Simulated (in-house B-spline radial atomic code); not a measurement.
**Pb⁸⁺: density, ELF and screening along the radius**

How do the shells of Pb⁸⁺ show in real space, and how much do the settings move them?

Program: in-house B-spline radial atomic code version 1. Level of theory: several methods, spin-polarised, as named in each step; spherical all-electron atom at the radial basis limit. These are calculated values, not measurements, unless marked.

## 1. The system

| Quantity | Value |
| --- | --- |
| element | lead (Z = 82) |
| charge | +8 |
| electrons | 74 |
| configuration | [Xe] 4f14 5d6 |
| nucleus | point (non-relativistic runs) or finite (X2C runs) |

The outer shells:

[Xe] 4f14 5d6
```
[Xe] core
4f [↑↓][↑↓][↑↓][↑↓][↑↓][↑↓][↑↓]
5d [↑↓][↑ ][↑ ][↑ ][↑ ]
```

Where spins are not typed, each open shell is filled with up spins first.

## 2. LDA (VWN5), X2C

Settings, as recorded:

```ini
Z = 82
electrons = 74.0
configuration = [Xe] 4f14 5d6
hamiltonian = x2c
method = lda,vwn
spin_polarised = True
nucleus = fermi
rms_radius = 5.5012
mass_number = 208
atomic_mass = 207.976652005
speed_of_light = 137.035999084
```

On the command line:

```console
$ python run_scf.py task.json out
```

task.json lists these runs, among others, and the program works through them in turn.

Results of the run (chosen fields of its result record, rounded):

```text
status: converged
scf [iteration, energy, orbital gradient]:
  - [1, -20847.7582263, 0.82]
  - [2, -20853.251121, 0.37]
  - [3, -20856.0960109, 0.0807]
  - [4, -20856.1719568, 0.0281]
  - [5, -20856.1819874, 0.00884]
  - [6, -20856.1830556, 0.000227]
  - [7, -20856.1830558, 0.000162]
  - [8, -20856.1830562, 8.62e-06]
  - [9, -20856.1830562, 8.85e-07]
  - [10, -20856.1830562, 1.75e-08]
energy [hartree]: {"total": -20856.1830562, "kinetic": 24274.3907457, "nuclear": -52487.2148961, "coulomb": 7734.83349872, "xc": -378.19240447}
orbitals [hartree, bohr; first row names the columns]:
  - ["name", "occ", "eps", "<r>", "<r^2>", "<1/r>", "r_max"]
  - ["1s up", 1.0, -3226.6549, 0.0152, 0.00032777, 113.39, 0.0088441]
  - ["1s down", 1.0, -3226.6545, 0.0152, 0.00032777, 113.39, 0.0088441]
  - ["2s up", 1.0, -580.83261, 0.066761, 0.0053443, 26.741, 0.05702]
  - ["2s down", 1.0, -580.8137, 0.06676, 0.0053443, 26.742, 0.05702]
  - ["2p up", 3.0, -501.82499, 0.060768, 0.0045342, 21.286, 0.046906]
  - ["2p down", 3.0, -501.80896, 0.060767, 0.0045341, 21.286, 0.046905]
  - ["3s up", 1.0, -142.87853, 0.17413, 0.03483, 9.567, 0.16149]
  - ["3s down", 1.0, -142.86844, 0.17412, 0.034829, 9.5671, 0.16149]
  - ["3p up", 3.0, -120.08483, 0.17559, 0.035871, 8.1354, 0.16099]
  - ["3p down", 3.0, -120.07421, 0.17559, 0.035869, 8.1355, 0.16099]
  - ["3d up", 5.0, -95.582906, 0.15989, 0.029927, 7.4984, 0.13124]
  - ["3d down", 5.0, -95.568052, 0.15989, 0.029927, 7.4982, 0.13125]
  - ["4s up", 1.0, -35.79342, 0.38446, 0.16704, 4.003, 0.36301]
  - ["4s down", 1.0, -35.774022, 0.38445, 0.16701, 4.0027, 0.36304]
  - ["4p up", 3.0, -28.265499, 0.40897, 0.19027, 3.4653, 0.38191]
  - ["4p down", 3.0, -28.245908, 0.40889, 0.19017, 3.4655, 0.38195]
  - ["4d up", 5.0, -19.223205, 0.43103, 0.21453, 3.0786, 0.38874]
  - ["4d down", 5.0, -19.200227, 0.43076, 0.2142, 3.0798, 0.38878]
  - ["5s up", 1.0, -9.6791977, 0.84184, 0.79218, 1.6693, 0.78624]
  - ["5s down", 1.0, -9.5733943, 0.83909, 0.78734, 1.6777, 0.78393]
  - ["5p up", 3.0, -7.5056752, 0.94389, 0.9991, 1.4247, 0.87061]
  - ["5p down", 3.0, -7.3848608, 0.94144, 0.99469, 1.4308, 0.86765]
  - ["4f up", 7.0, -9.3781132, 0.45242, 0.2446, 2.6809, 0.34905]
  - ["4f down", 7.0, -9.349831, 0.45119, 0.24297, 2.6854, 0.34897]
  - ["5d up", 5.0, -4.905339, 1.1414, 1.4718, 1.1425, 1.0236]
  - ["5d down", 1.0, -4.7761691, 1.1435, 1.4798, 1.1424, 1.0208]
sum_r [bohr^k]: {"-1": 666.8264, "1": 31.57324, "2": 24.05464}
radius_at_0.001 [bohr]: 2.543
radius_enclosing_fraction [bohr]: {"0.5": 0.3292, "0.9": 0.979, "0.99": 1.662}
slater [hartree]:
  F0(5p up,5p up): 0.95123
  F2(5p up,5p up): 0.5154
  F0(5p up,5p down): 0.95247
  F2(5p up,5p down): 0.51568
  F0(5p up,5d up): 0.85531
  F2(5p up,5d up): 0.44527
  G1(5p up,5d up): 0.5483
  G3(5p up,5d up): 0.34524
  F0(5p up,5d down): 0.85461
  F2(5p up,5d down): 0.44438
  F0(5p down,5p down): 0.95372
  F2(5p down,5p down): 0.51596
  F0(5p down,5d up): 0.8561
  F2(5p down,5d up): 0.44488
  F0(5p down,5d down): 0.85541
  F2(5p down,5d down): 0.444
  G1(5p down,5d down): 0.54669
  G3(5p down,5d down): 0.3438
  F0(5d up,5d up): 0.7874
  F2(5d up,5d up): 0.4215
  F4(5d up,5d up): 0.28644
  F0(5d up,5d down): 0.78674
  F2(5d up,5d down): 0.42055
  F4(5d up,5d down): 0.2856
  F0(5d down,5d down): 0.78608
  F2(5d down,5d down): 0.41961
  F4(5d down,5d down): 0.28477
```

It took 0.31 s on 1 thread, shared host.

radius_at_0.001 is where the density falls to 0.001 electrons per bohr³.

Fields along the radius, from the same record (one point in 2):

```tsv
r (bohr)	4πr²n (1/bohr)	ELF	screened charge r·V (e)	reduced gradient s	4πr²(n↑−n↓)
0.00291	65.33	0.9987	80.14	0.7114	-0.0007228
0.00439	90.95	0.9966	79.26	0.6723	-0.0009783
0.00664	113.0	0.9868	78.01	0.6833	-0.001176
0.0100	119.6	0.9246	76.30	0.7356	-0.001222
0.0152	107.5	0.5880	73.91	0.7486	-0.0007958
0.0229	102.3	0.3190	70.72	0.4870	0.004133
0.0346	133.3	0.5863	66.37	0.2806	0.04036
0.0524	154.4	0.7282	60.74	0.4112	0.1968
0.0791	123.5	0.3785	53.95	0.4287	0.5141
0.120	139.5	0.5874	45.71	0.2137	0.4942
0.181	118.3	0.6004	36.85	0.4656	-0.02686
0.273	84.17	0.3678	27.85	0.1838	0.8824
0.413	88.59	0.7100	19.29	0.3628	0.6450
0.624	35.94	0.3333	13.45	0.5517	0.6637
0.943	21.13	0.6566	9.786	0.4756	4.564
1.43	6.281	0.4850	8.243	1.191	2.652
2.15	0.4312	0.03878	8.009	4.168	0.2466
3.26	0.003040	0.00009	8.000	30.62	0.001842
```

## 3. PBE, X2C

Settings: those of step 2 with these lines changed.

```diff
@@ -4,3 +4,3 @@
 hamiltonian = x2c
-method = lda,vwn
+method = pbe,pbe
 spin_polarised = True
```

From the record:

```text
status: converged
scf [iteration, energy, orbital gradient]:
  - [1, -20860.4417833, 0.811]
  - [2, -20865.9880507, 0.361]
  - [3, -20868.7527371, 0.0752]
  - [4, -20868.8231133, 0.0261]
  - [5, -20868.832518, 0.00818]
  - [6, -20868.8334854, 0.000201]
  - [7, -20868.8334855, 0.000135]
  - [8, -20868.8334858, 1.26e-05]
  - [9, -20868.8334858, 1.03e-06]
  - [10, -20868.8334858, 1.52e-08]
energy [hartree]: {"total": -20868.8334858, "kinetic": 24300.1837344, "nuclear": -52514.0855308, "coulomb": 7736.04497329, "xc": -390.976662661}
orbitals [hartree, bohr; first row names the columns]:
  - ["name", "occ", "eps", "<r>"]
  - ["1s up", 1.0, -3229.6082, 0.015186]
  - ["1s down", 1.0, -3229.6084, 0.015186]
  - ["2s up", 1.0, -581.29648, 0.066713]
  - ["2s down", 1.0, -581.27697, 0.066713]
  - ["2p up", 3.0, -501.93601, 0.060753]
  - ["2p down", 3.0, -501.92009, 0.060752]
  - ["3s up", 1.0, -142.99912, 0.17397]
  - ["3s down", 1.0, -142.99151, 0.17397]
  - ["3p up", 3.0, -120.1059, 0.1755]
  - ["3p down", 3.0, -120.09742, 0.1755]
  - ["3d up", 5.0, -95.569157, 0.15985]
  - ["3d down", 5.0, -95.554817, 0.15985]
  - ["4s up", 1.0, -35.845789, 0.38414]
  - ["4s down", 1.0, -35.827582, 0.38418]
  - ["4p up", 3.0, -28.288039, 0.40865]
  - ["4p down", 3.0, -28.270975, 0.40863]
  - ["4d up", 5.0, -19.221379, 0.43076]
  - ["4d down", 5.0, -19.201412, 0.43056]
  - ["5s up", 1.0, -9.670619, 0.84295]
  - ["5s down", 1.0, -9.5554335, 0.8392]
  - ["5p up", 3.0, -7.5018835, 0.94463]
  - ["5p down", 3.0, -7.3658601, 0.94132]
  - ["4f up", 7.0, -9.3579572, 0.45244]
  - ["4f down", 7.0, -9.332293, 0.45114]
  - ["5d up", 5.0, -4.9021971, 1.1407]
  - ["5d down", 1.0, -4.7545064, 1.1436]
sum_r [bohr^k]: {"-1": 667.2229, "1": 31.56646, "2": 24.04038}
```

It took 0.34 s on 1 thread, shared host.

Fields along the radius, from the same record (one point in 4):

```tsv
r (bohr)	4πr²n (1/bohr)	ELF	screened charge r·V (e)	reduced gradient s	4πr²(n↑−n↓)
0.00291	65.49	0.9987	80.14	0.7117	-0.0008810
0.00664	113.1	0.9868	78.01	0.6837	-0.001427
0.0152	107.5	0.5872	73.91	0.7491	-0.001158
0.0346	133.4	0.5868	66.37	0.2802	0.03891
0.0791	123.4	0.3779	53.95	0.4290	0.5125
0.181	118.3	0.6006	36.85	0.4666	-0.02729
0.413	88.74	0.7105	19.29	0.3629	0.6423
0.943	21.19	0.6581	9.783	0.4733	4.594
2.15	0.4306	0.03847	8.009	4.138	0.2445
```

## 4. Hartree-Fock, X2C

Settings: those of step 3 with these lines changed.

```diff
@@ -4,3 +4,3 @@
 hamiltonian = x2c
-method = pbe,pbe
+method = hf
 spin_polarised = True
```

From the record:

```text
status: converged
scf [iteration, energy, orbital gradient]:
  - [1, -20854.6980965, 0.856]
  - [2, -20861.8504869, 0.255]
  - [3, -20863.0826047, 0.0697]
  - [4, -20863.1322644, 0.0267]
  - [5, -20863.1380281, 0.00466]
  - [6, -20863.1383458, 0.00251]
  - [7, -20863.1384236, 8.85e-05]
  - [8, -20863.1384238, 2.02e-05]
  - [9, -20863.1384238, 2.46e-06]
  - [10, -20863.1384238, 3.66e-07]
energy [hartree]: {"total": -20863.1384238, "kinetic": 24290.4655058, "nuclear": -52506.4531147, "coulomb": 7737.87814071, "exact_exchange": -385.028955633}
orbitals [hartree, bohr; first row names the columns]:
  - ["name", "occ", "eps", "<r>"]
  - ["1s up", 1.0, -3256.6803, 0.015181]
  - ["1s down", 1.0, -3256.6811, 0.015181]
  - ["2s up", 1.0, -592.00448, 0.066661]
  - ["2s down", 1.0, -591.96662, 0.06666]
  - ["2p up", 3.0, -510.96112, 0.060769]
  - ["2p down", 3.0, -510.92104, 0.060766]
  - ["3s up", 1.0, -148.21136, 0.17364]
  - ["3s down", 1.0, -148.19805, 0.17363]
  - ["3p up", 3.0, -124.50442, 0.1753]
  - ["3p down", 3.0, -124.48843, 0.17528]
  - ["3d up", 5.0, -99.046631, 0.15991]
  - ["3d down", 5.0, -99.010461, 0.15994]
  - ["4s up", 1.0, -38.482833, 0.38388]
  - ["4s down", 1.0, -38.435845, 0.38401]
  - ["4p up", 3.0, -30.543666, 0.4076]
  - ["4p down", 3.0, -30.49586, 0.40771]
  - ["4d up", 5.0, -20.919453, 0.42937]
  - ["4d down", 5.0, -20.847774, 0.42991]
  - ["5s up", 1.0, -10.587997, 0.85335]
  - ["5s down", 1.0, -10.283075, 0.84579]
  - ["5p up", 3.0, -8.238506, 0.94966]
  - ["5p down", 3.0, -7.8229929, 0.94416]
  - ["4f up", 7.0, -10.329706, 0.45089]
  - ["4f down", 7.0, -10.286315, 0.44854]
  - ["5d up", 5.0, -5.2677718, 1.1374]
  - ["5d down", 1.0, -5.0568982, 1.1469]
sum_r [bohr^k]: {"-1": 667.0893, "1": 31.54727, "2": 24.00169}
```

Run time: 0.53 s. Hardware: 1 thread, shared host.

The record's radial tables, every 4th point:

```tsv
r (bohr)	4πr²n (1/bohr)	ELF	screened charge r·V (e)	reduced gradient s	4πr²(n↑−n↓)
0.00291	65.41	0.9987	80.14	0.7107	-0.001618
0.00665	113.2	0.9869	78.00	0.6833	-0.002547
0.0152	107.5	0.5874	73.91	0.7498	-0.002221
0.0347	133.7	0.5896	66.33	0.2798	0.03653
0.0793	123.1	0.3752	53.90	0.4279	0.5275
0.181	118.3	0.6020	36.84	0.4680	-0.05163
0.414	88.99	0.7124	19.22	0.3640	0.6115
0.945	21.08	0.6645	9.770	0.4697	4.688
2.16	0.4013	0.03512	8.008	4.323	0.2226
```

## 5. AM05, X2C

Settings: those of step 4 with these lines changed.

```diff
@@ -4,3 +4,3 @@
 hamiltonian = x2c
-method = hf
+method = am05
 spin_polarised = True
```

From the record:

```text
status: converged
scf [iteration, energy, orbital gradient]:
  - [1, -20848.5809557, 0.817]
  - [2, -20854.1381727, 0.364]
  - [3, -20856.9291742, 0.0806]
  - [4, -20857.0022251, 0.0287]
  - [5, -20857.0121434, 0.00867]
  - [6, -20857.013137, 0.000218]
  - [7, -20857.0131372, 0.000146]
  - [8, -20857.0131375, 1.14e-05]
  - [9, -20857.0131375, 1.37e-06]
  - [10, -20857.0131375, 2.86e-08]
energy [hartree]: {"total": -20857.0131375, "kinetic": 24277.7009905, "nuclear": -52490.8216914, "coulomb": 7735.14820799, "xc": -379.040644596}
orbitals [hartree, bohr; first row names the columns]:
  - ["name", "occ", "eps", "<r>"]
  - ["1s up", 1.0, -3226.8492, 0.015198]
  - ["1s down", 1.0, -3226.8489, 0.015198]
  - ["2s up", 1.0, -580.87552, 0.066754]
  - ["2s down", 1.0, -580.85646, 0.066754]
  - ["2p up", 3.0, -501.77546, 0.060771]
  - ["2p down", 3.0, -501.75949, 0.06077]
  - ["3s up", 1.0, -142.88547, 0.17411]
  - ["3s down", 1.0, -142.87569, 0.1741]
  - ["3p up", 3.0, -120.06688, 0.17559]
  - ["3p down", 3.0, -120.05648, 0.17558]
  - ["3d up", 5.0, -95.567826, 0.15988]
  - ["3d down", 5.0, -95.552821, 0.15989]
  - ["4s up", 1.0, -35.792899, 0.3844]
  - ["4s down", 1.0, -35.774452, 0.38441]
  - ["4p up", 3.0, -28.257769, 0.40893]
  - ["4p down", 3.0, -28.239552, 0.40887]
  - ["4d up", 5.0, -19.213472, 0.43098]
  - ["4d down", 5.0, -19.191971, 0.43073]
  - ["5s up", 1.0, -9.6713612, 0.84241]
  - ["5s down", 1.0, -9.5623575, 0.8391]
  - ["5p up", 3.0, -7.5004196, 0.94427]
  - ["5p down", 3.0, -7.3732596, 0.94092]
  - ["4f up", 7.0, -9.3660839, 0.45244]
  - ["4f down", 7.0, -9.3389376, 0.45118]
  - ["5d up", 5.0, -4.9008327, 1.1399]
  - ["5d down", 1.0, -4.7607364, 1.1413]
sum_r [bohr^k]: {"-1": 666.8858, "1": 31.56324, "2": 24.02458}
```

It took 0.35 s on 1 thread, shared host.

Fields along the radius, from the same record (one point in 4):

```tsv
r (bohr)	4πr²n (1/bohr)	ELF	screened charge r·V (e)	reduced gradient s	4πr²(n↑−n↓)
0.00291	65.36	0.9987	80.14	0.7115	-0.0008009
0.00664	113.0	0.9868	78.01	0.6834	-0.001314
0.0152	107.5	0.5879	73.91	0.7488	-0.001097
0.0346	133.3	0.5863	66.37	0.2805	0.03938
0.0790	123.5	0.3793	53.97	0.4296	0.5132
0.181	118.3	0.6005	36.85	0.4658	-0.02684
0.412	88.88	0.7108	19.33	0.3604	0.6545
0.941	21.23	0.6559	9.795	0.4723	4.560
2.15	0.4237	0.03788	8.009	4.198	0.2417
```

## 6. The runs side by side

| run | total energy (hartree) | highest level (eV) | radius holding 50 / 90 / 99 % (bohr) | radius at n = 0.001 (bohr) | ELF minima on the full grid (bohr) |
| --- | --- | --- | --- | --- | --- |
| LDA (VWN5), X2C | -20856.1831 | -129.97 | 0.329 / 0.979 / 1.66 | 2.54 | 0.023, 0.097, 0.22, 0.62 |
| PBE, X2C | -20868.8335 | -129.38 | 0.329 / 0.979 / 1.66 | 2.55 | 0.023, 0.097, 0.22, 0.62 |
| Hartree-Fock, X2C | -20863.1384 | -137.61 | 0.329 / 0.980 / 1.66 | 2.53 | 0.023, 0.079, 0.22, 0.62 |
| AM05, X2C | -20857.0131 | -129.55 | 0.329 / 0.979 / 1.66 | 2.54 | 0.023, 0.097, 0.22, 0.62 |

In the first run ELF has 4 minima on the grid, which mark the borders between shells. On the record's full grid the screened charge (r times the electrostatic potential) falls from 81.8 near the nucleus to 8.00 at 4.0 bohr; far out it tends to the net charge, 8. The grid is coarse (about 23 % a step), so the places of minima are rough. For X2C runs ELF uses the non-relativistic kinetic energy density, and the fields carry no picture-change correction.
